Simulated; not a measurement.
# ZrO2: a line through an energy map, part 2 of 2

Aim: follow the energy of ZrO₂ (Pca2_1, No. 29; 12 atoms in the cell) along one coordinate, volume per atom, with the other held at stretch along c over the lengths across it = 1.129.

DFT PBE, scalar-relativistic, plane waves, PAW. Earlier steps stand in the parts before.

## 7. Variant: occupations.method tetrahedron, width left out

The input, input.yaml:

```yaml
crystal:
  lattice:
    - [5.1135478223, 0.0, 0.0]
    - [0.0, 4.896048172, 0.0]
    - [0.0, 0.0, 5.560101213]
  atoms:
    - { symbol: Zr, position: [0.969524211, 0.734337375, 0.7499957193] }
    - { symbol: Zr, position: [0.030475789, 0.265662625, 0.2499957193] }
    - { symbol: Zr, position: [0.469524211, 0.265662625, 0.7499957193] }
    - { symbol: Zr, position: [0.530475789, 0.734337375, 0.2499957193] }
    - { symbol: O, position: [0.6356908384, 0.9352386864, 0.8956550838] }
    - { symbol: O, position: [0.3643091616, 0.0647613136, 0.3956550838] }
    - { symbol: O, position: [0.1356908384, 0.0647613136, 0.8956550838] }
    - { symbol: O, position: [0.8643091616, 0.9352386864, 0.3956550838] }
    - { symbol: O, position: [0.7744214144, 0.4656128664, 0.9983491968] }
    - { symbol: O, position: [0.2255785856, 0.5343871336, 0.4983491968] }
    - { symbol: O, position: [0.2744214144, 0.5343871336, 0.9983491968] }
    - { symbol: O, position: [0.7255785856, 0.4656128664, 0.4983491968] }
basis:
  ecutwfc: 520.0
kpoints:
  mp_grid: { grid: [6, 6, 6] }
hamiltonian:
  xc: pbe
  pseudopotentials: { kind: paw, paw: { folder: soft_1 } }
scf:
  occupations: { method: tetrahedron }
output:
  forces: true
  eigenvalues: true
  stress: true
```

Command:

```console
$ dft run input.yaml --threads 4 --pin off --max-ram 8192MiB --backend cpu --events-out ev --progress --plain --runs-dir out
```

Output, cut to the lines that bear on the results:

```text
Warning: output.forces, output.stress, relax.cell or npt_langevin: where a Kohn–Sham band that disperses or a degenerate level is filled in part under the method tetrahedron, the forces or the stress that this run publishes need not agree with its energy (scf.occupations.method in the [...]
Warning: RAYON_NUM_THREADS=4 ignored (pool sized by the plan → 4); use --threads N
[...]
Pseudopotentials: kind: paw
Pseudopotential: Zr, paw, valence charge 12, recommended cutoff 420 eV (normal), <dir>
Pseudopotential: O, paw, valence charge 6, recommended cutoff 420 eV (normal), <dir>
Functional definition: PBE
[...]
Crystal: 12 atoms, lattice volume = 139.204 Å³
Basis set: ecut = 520 eV, 3765 PW (Γ), exchange–correlation on 80×80×90 points (8 copies of the dense FFT grid, shifted against one another)
Bands: 60, of which v1, the nominal top of the filled ones, is band 48 counted from 1 (47 counted from 0)
Symmetry: 4 space group operations
Space group: Pca21 (ITA 29), of the structure as read, at distance tolerance 5.2e-5 Å
[...]
SCF converged after 9 iterations
Stability not checked: this state was not tested for a lower state beside it, because cold or Methfessel-Paxton smearing, or corrected tetrahedra, fill the levels in a way that the test cannot read (fill_not_monotonic; see scf.lower_state_search)
Free energy (F): -21294.873780 eV
[...]
E sigma→0 (E₀):  -21294.873780 eV
Fermi energy:    10.975257 eV
[...]
--- Forces (eV/Å), atoms counted from 1 ---
  atom   1  Zr     0.02907400    -0.52125302     0.03952026
  atom   2  Zr    -0.02907400     0.52125302     0.03952026
  atom   3  Zr     0.02907400     0.52125302     0.03952026
  atom   4  Zr    -0.02907400    -0.52125302     0.03952026
  atom   5  O      0.02965633     0.03810530    -0.08179185
  atom   6  O     -0.02965633    -0.03810530    -0.08179185
  atom   7  O      0.02965633    -0.03810530    -0.08179185
  atom   8  O     -0.02965633     0.03810530    -0.08179185
[...]
--- Stress (GPa, compression-positive) ---
       13.059801       0.000000       0.000000
        0.000000      11.716624       0.000000
        0.000000       0.000000     -20.230100
  P = ⅓ Tr σ = 1.5154 GPa (15.154 kbar)
--- Band table (eV; the first three rows and the last of 64) ---
[...]
```

Run time: 28 s. Hardware: 4 threads of Arm Neoverse N1, shared host; peak memory 0.81 GiB.

| run | ending | energy change | pressure (GPa) | gap (eV) | force (eV/Å) | cycles | time |
| --- | --- | --- | --- | --- | --- | --- | --- |
| step 6 | converged | 0 | 1.5 | 3.40 | 0.52 | 9 | 28 s |
| variant | converged | 0.0 meV/atom (σ→0) | 1.5 | 3.40 | 0.52 | 9 | 28 s |

The changed input (smearing) leaves the energy the same to the digits printed.

## 8. Grid point (11.91 Å³, 1.129)

The input, input.yaml:

```yaml
crystal:
  lattice:
    - [5.1586542847, 0.0, 0.0]
    - [0.0, 4.9392360761, 0.0]
    - [0.0, 0.0, 5.6091467104]
  atoms:
    - { symbol: Zr, position: [0.969524211, 0.734337375, 0.7499957193] }
    - { symbol: Zr, position: [0.030475789, 0.265662625, 0.2499957193] }
    - { symbol: Zr, position: [0.469524211, 0.265662625, 0.7499957193] }
    - { symbol: Zr, position: [0.530475789, 0.734337375, 0.2499957193] }
    - { symbol: O, position: [0.6356908384, 0.9352386864, 0.8956550838] }
    - { symbol: O, position: [0.3643091616, 0.0647613136, 0.3956550838] }
    - { symbol: O, position: [0.1356908384, 0.0647613136, 0.8956550838] }
    - { symbol: O, position: [0.8643091616, 0.9352386864, 0.3956550838] }
    - { symbol: O, position: [0.7744214144, 0.4656128664, 0.9983491968] }
    - { symbol: O, position: [0.2255785856, 0.5343871336, 0.4983491968] }
    - { symbol: O, position: [0.2744214144, 0.5343871336, 0.9983491968] }
    - { symbol: O, position: [0.7255785856, 0.4656128664, 0.4983491968] }
basis:
  ecutwfc: 520.0
kpoints:
  mp_grid: { grid: [6, 6, 6] }
hamiltonian:
  xc: pbe
  pseudopotentials: { kind: paw, paw: { folder: soft_1 } }
scf:
  occupations: { method: gaussian, width: 0.05 }
output:
  forces: true
  stress: true
  eigenvalues: true
```

Command:

```console
$ dft run input.yaml --threads 4 --pin off --max-ram 8192MiB --backend cpu --events-out ev --progress --plain --runs-dir out
```

Output, cut to the lines that bear on the results:

```text
Warning: RAYON_NUM_THREADS=4 ignored (pool sized by the plan → 4); use --threads N
[...]
[... 4 set-up lines as earlier in the session ...]
[...]
Crystal: 12 atoms, lattice volume = 142.920 Å³
Basis set: ecut = 520 eV, 3849 PW (Γ), exchange–correlation on 80×80×90 points (8 copies of the dense FFT grid, shifted against one another)
Bands: 60, of which v1, the nominal top of the filled ones, is band 48 counted from 1 (47 counted from 0)
[... 2 set-up lines as earlier in the session ...]
k-points: 64 of 216 (time reversal used)
[...]
SCF iter   1: F=—  HF=-21295.069096 eV  |F-HF|=—  |Δ(HF+E_count)|=         —  Δρ=5.44e-2  dr2=3.88e0  ethr=3.10e-3  ⟨swp⟩=5.8  Hψ=14772  notcnv=0
[...]
SCF iter   9: F=-21294.840452 eV  HF=-21294.840452 eV  |F-HF|=1.29e-8  |Δ(HF+E_count)|=   8.95e-7  Δρ=3.09e-6  dr2=1.26e-8  ethr=1.04e-10  ⟨swp⟩=12.3  Hψ=17570  notcnv=0
[...]
SCF converged after 9 iterations
Free energy (F): -21294.840452 eV
[...]
E sigma→0 (E₀):  -21294.840452 eV
Fermi energy:    12.235371 eV
[...]
--- Forces (eV/Å), atoms counted from 1 ---
  atom   1  Zr    -0.00698219    -0.40098041     0.11430046
  atom   2  Zr     0.00698219     0.40098041     0.11430046
  atom   3  Zr    -0.00698219     0.40098041     0.11430046
  atom   4  Zr     0.00698219    -0.40098041     0.11430046
  atom   5  O      0.03949771     0.13313378    -0.17237913
  atom   6  O     -0.03949771    -0.13313378    -0.17237913
  atom   7  O      0.03949771    -0.13313378    -0.17237913
  atom   8  O     -0.03949771     0.13313378    -0.17237913
[...]
--- Stress (GPa, compression-positive) ---
        6.946107       0.000000       0.000000
        0.000000       5.253752       0.000000
        0.000000       0.000000     -24.968564
  P = ⅓ Tr σ = -4.2562 GPa (-42.562 kbar)
--- Band table (eV; the first three rows and the last of 64) ---
[...]
```

Wall time 30 s (4 threads of Arm Neoverse N1, shared host); peak memory 0.83 GiB.

That is 98 meV/atom from the zero.

## 9. Grid point (12.22 Å³, 1.129)

Changes to input.yaml since step 8:

```diff
@@ -2,5 +2,5 @@
   lattice:
-    - [5.1586542847, 0.0, 0.0]
-    - [0.0, 4.9392360761, 0.0]
-    - [0.0, 0.0, 5.6091467104]
+    - [5.2028869762, 0.0, 0.0]
+    - [0.0, 4.9815873743, 0.0]
+    - [0.0, 0.0, 5.6572421327]
   atoms:
```

Command:

```console
$ dft run input.yaml --threads 4 --pin off --max-ram 8192MiB --backend cpu --events-out ev --progress --plain --runs-dir out
```

Output, cut to the lines that bear on the results:

```text
[...]
SCF converged after 9 iterations
Free energy (F): -21294.682593 eV
[...]
E sigma→0 (E₀):  -21294.682593 eV
Fermi energy:    11.817603 eV
[...]
--- Forces (eV/Å), atoms counted from 1 ---
  atom   1  Zr    -0.03870677    -0.29062278     0.18308308
  atom   2  Zr     0.03870677     0.29062278     0.18308308
  atom   3  Zr    -0.03870677     0.29062278     0.18308308
  atom   4  Zr     0.03870677    -0.29062278     0.18308308
  atom   5  O      0.04792413     0.21979881    -0.25473370
  atom   6  O     -0.04792413    -0.21979881    -0.25473370
  atom   7  O      0.04792413    -0.21979881    -0.25473370
  atom   8  O     -0.04792413     0.21979881    -0.25473370
[...]
--- Stress (GPa, compression-positive) ---
        1.603767      -0.000000      -0.000000
       -0.000000      -0.393569       0.000000
       -0.000000       0.000000     -29.019009
  P = ⅓ Tr σ = -9.2696 GPa (-92.696 kbar)
--- Band table (eV; the first three rows and the last of 64) ---
[...]
```

It took 30 s on 4 threads of Arm Neoverse N1, shared host; peak memory 0.84 GiB.

Energy on the map's scale: 111 meV/atom.

## 10. A further run, with the input changed

Changes to input.yaml since step 9:

```diff
@@ -27,5 +27,7 @@
   occupations: { method: gaussian, width: 0.05 }
+  max_iter: 50
 output:
   forces: true
+  eigenvalues: true
   stress: true
-  eigenvalues: true
+total_charge: 6
```

Command:

```console
$ dft run input.yaml --threads 4 --pin off --max-ram 8192MiB --backend cpu --events-out ev --progress --plain --runs-dir out
```

Output, cut to the lines that bear on the results:

```text
Warning: RAYON_NUM_THREADS=4 ignored (pool sized by the plan → 4); use --threads N
[...]
[... 4 set-up lines as earlier in the session ...]
[...]
Crystal: 12 atoms, lattice volume = 146.628 Å³
Basis set: ecut = 520 eV, 3937 PW (Γ), exchange–correlation on 80×80×90 points (8 copies of the dense FFT grid, shifted against one another)
Bands: 57, of which v1, the nominal top of the filled ones, is band 45 counted from 1 (44 counted from 0)
[... 1 set-up line as earlier in the session ...]
Space group: Pca21 (ITA 29), of the structure as read, at distance tolerance 5.3e-5 Å
k-points: 64 of 216 (time reversal used)
[...]
SCF converged after 10 iterations
Free energy (F): -21349.795012 eV
[...]
E sigma→0 (E₀):  -21349.786769 eV
Entropy (-TS):   -0.016485 eV (-1.374 meV/atom)
Fermi energy:    8.382050 eV
[...]
--- Forces (eV/Å), atoms counted from 1 ---
  atom   1  Zr    -0.02050556    -0.98369742    -0.37907281
  atom   2  Zr     0.02050556     0.98369742    -0.37907281
  atom   3  Zr    -0.02050556     0.98369742    -0.37907281
  atom   4  Zr     0.02050556    -0.98369742    -0.37907281
  atom   5  O      0.20161242    -0.57490971     0.84148065
  atom   6  O     -0.20161242     0.57490971     0.84148065
  atom   7  O      0.20161242     0.57490971     0.84148065
  atom   8  O     -0.20161242    -0.57490971     0.84148065
[...]
--- Stress (GPa, compression-positive) ---
       23.294983      -0.000000       0.000000
       -0.000000      29.811592       0.000000
        0.000000       0.000000      22.789574
  P = ⅓ Tr σ = 25.2987 GPa (252.987 kbar)
--- Band table (eV; the first three rows and the last of 64) ---
[...]
```

Wall time 33 s (4 threads of Arm Neoverse N1, shared host); peak memory 0.82 GiB.

## 11. Can this result be trusted?

The program finished normally. It gives a pressure of 25 GPa, far from the sound run.

In the input, total_charge is 6. The typed charge changes the electron count, so this is no longer the system that was meant.

To undo it: delete total_charge (the default then holds).

| run | ending | energy change | pressure (GPa) | gap (eV) | force (eV/Å) | cycles | time |
| --- | --- | --- | --- | --- | --- | --- | --- |
| step 9 | converged | - | -9.3 | 3.25 | 0.35 | 9 | 30 s |
| altered | converged | not comparable | 25.3 | 0.00 | 1.05 | 10 | 33 s |

A change of charge puts the total energy on another scale; the pressure goes from -9.3 to 25.3 GPa, the Fermi level moves into a band, so no gap parts filled from empty levels (it was 3.25 eV) and the largest force goes from 0.35 to 1.05 eV/Å. A charged periodic cell is neutralised by a uniform background, so its energy and pressure also depend on the cell's size.

## 12. The run at (12.53 Å³, 1.129)

Changes to input.yaml since step 9:

```diff
@@ -2,5 +2,5 @@
   lattice:
-    - [5.2028869762, 0.0, 0.0]
-    - [0.0, 4.9815873743, 0.0]
-    - [0.0, 0.0, 5.6572421327]
+    - [5.2463800958, 0.0, 0.0]
+    - [0.0, 5.0232305575, 0.0]
+    - [0.0, 0.0, 5.7045333981]
   atoms:
```

Command:

```console
$ dft run input.yaml --threads 4 --pin off --max-ram 8192MiB --backend cpu --events-out ev --progress --plain --runs-dir out
```

Output, cut to the lines that bear on the results:

```text
[...]
SCF converged after 9 iterations
Free energy (F): -21294.416396 eV
[...]
E sigma→0 (E₀):  -21294.416396 eV
Fermi energy:    11.418393 eV
[...]
--- Forces (eV/Å), atoms counted from 1 ---
  atom   1  Zr    -0.06670523    -0.18914615     0.24649695
  atom   2  Zr     0.06670523     0.18914615     0.24649695
  atom   3  Zr    -0.06670523     0.18914615     0.24649695
  atom   4  Zr     0.06670523    -0.18914615     0.24649695
  atom   5  O      0.05513557     0.29904449    -0.32980490
  atom   6  O     -0.05513557    -0.29904449    -0.32980490
  atom   7  O      0.05513557    -0.29904449    -0.32980490
  atom   8  O     -0.05513557     0.29904449    -0.32980490
[...]
--- Stress (GPa, compression-positive) ---
       -3.076989       0.000000       0.000000
        0.000000      -5.340800       0.000000
        0.000000       0.000000     -32.482034
  P = ⅓ Tr σ = -13.6333 GPa (-136.333 kbar)
--- Band table (eV; the first three rows and the last of 64) ---
[...]
```

Wall time 31 s (4 threads of Arm Neoverse N1, shared host); peak memory 0.85 GiB.

On the map this point reads 133 meV/atom.

## 13. The line in numbers

The summary covers parts 1 to 2.

```
volume per atom (Å³)  step  energy (meV/atom)  slope (meV/atom per Å³)  pressure (GPa)  band gap on the k-mesh (eV)  largest force on an atom (eV/Å)
               10.67     3                166                     −153            24.5                         3.62                             0.99
               10.98     4                127                      −98            15.7                         3.54                             0.81
               11.29     5                104                      −51             8.1                         3.47                             0.66
               11.60     6                 95                       −9             1.5                         3.40                             0.52
               11.91     8                 98                       27            −4.3                         3.33                             0.42
               12.22     9                111                       58            −9.3                         3.25                             0.35
               12.53    12                133                       85           −13.6                         3.18                             0.45
```

Energies count from the relaxed crystal. Slopes come from the forces (and the stress, where the cell changes), not from differences of energies.

| run | outcome |
| --- | --- |
| step 7, run with occupations.method tetrahedron, width left out (against step 6) | 0.0 meV/atom |
| step 10, run with total_charge 6 (against step 9) | converged, 10 SCF cycles; not a sound result |

**Reading.** Along the line the energy is lowest at 11.60 Å³, 95 meV/atom from the zero. Energies and slopes round the minimum, fitted together, put the minimum at 11.678 Å³, with a curvature of about 120 meV/atom per (Å³)². V·d²E/dV² there is about 230 GPa, a bulk modulus under this line's constraint. The highest point computed, at 10.67 Å³, lies 71 meV/atom above the lowest. This is one cut through a surface in two coordinates; the map's lowest point lies off it. With the other coordinates free, the energies away from the reference would be the same or lower.

These are semilocal Kohn-Sham gaps, which aren't the measured quantity. Such gaps usually fall short of the measured ones.
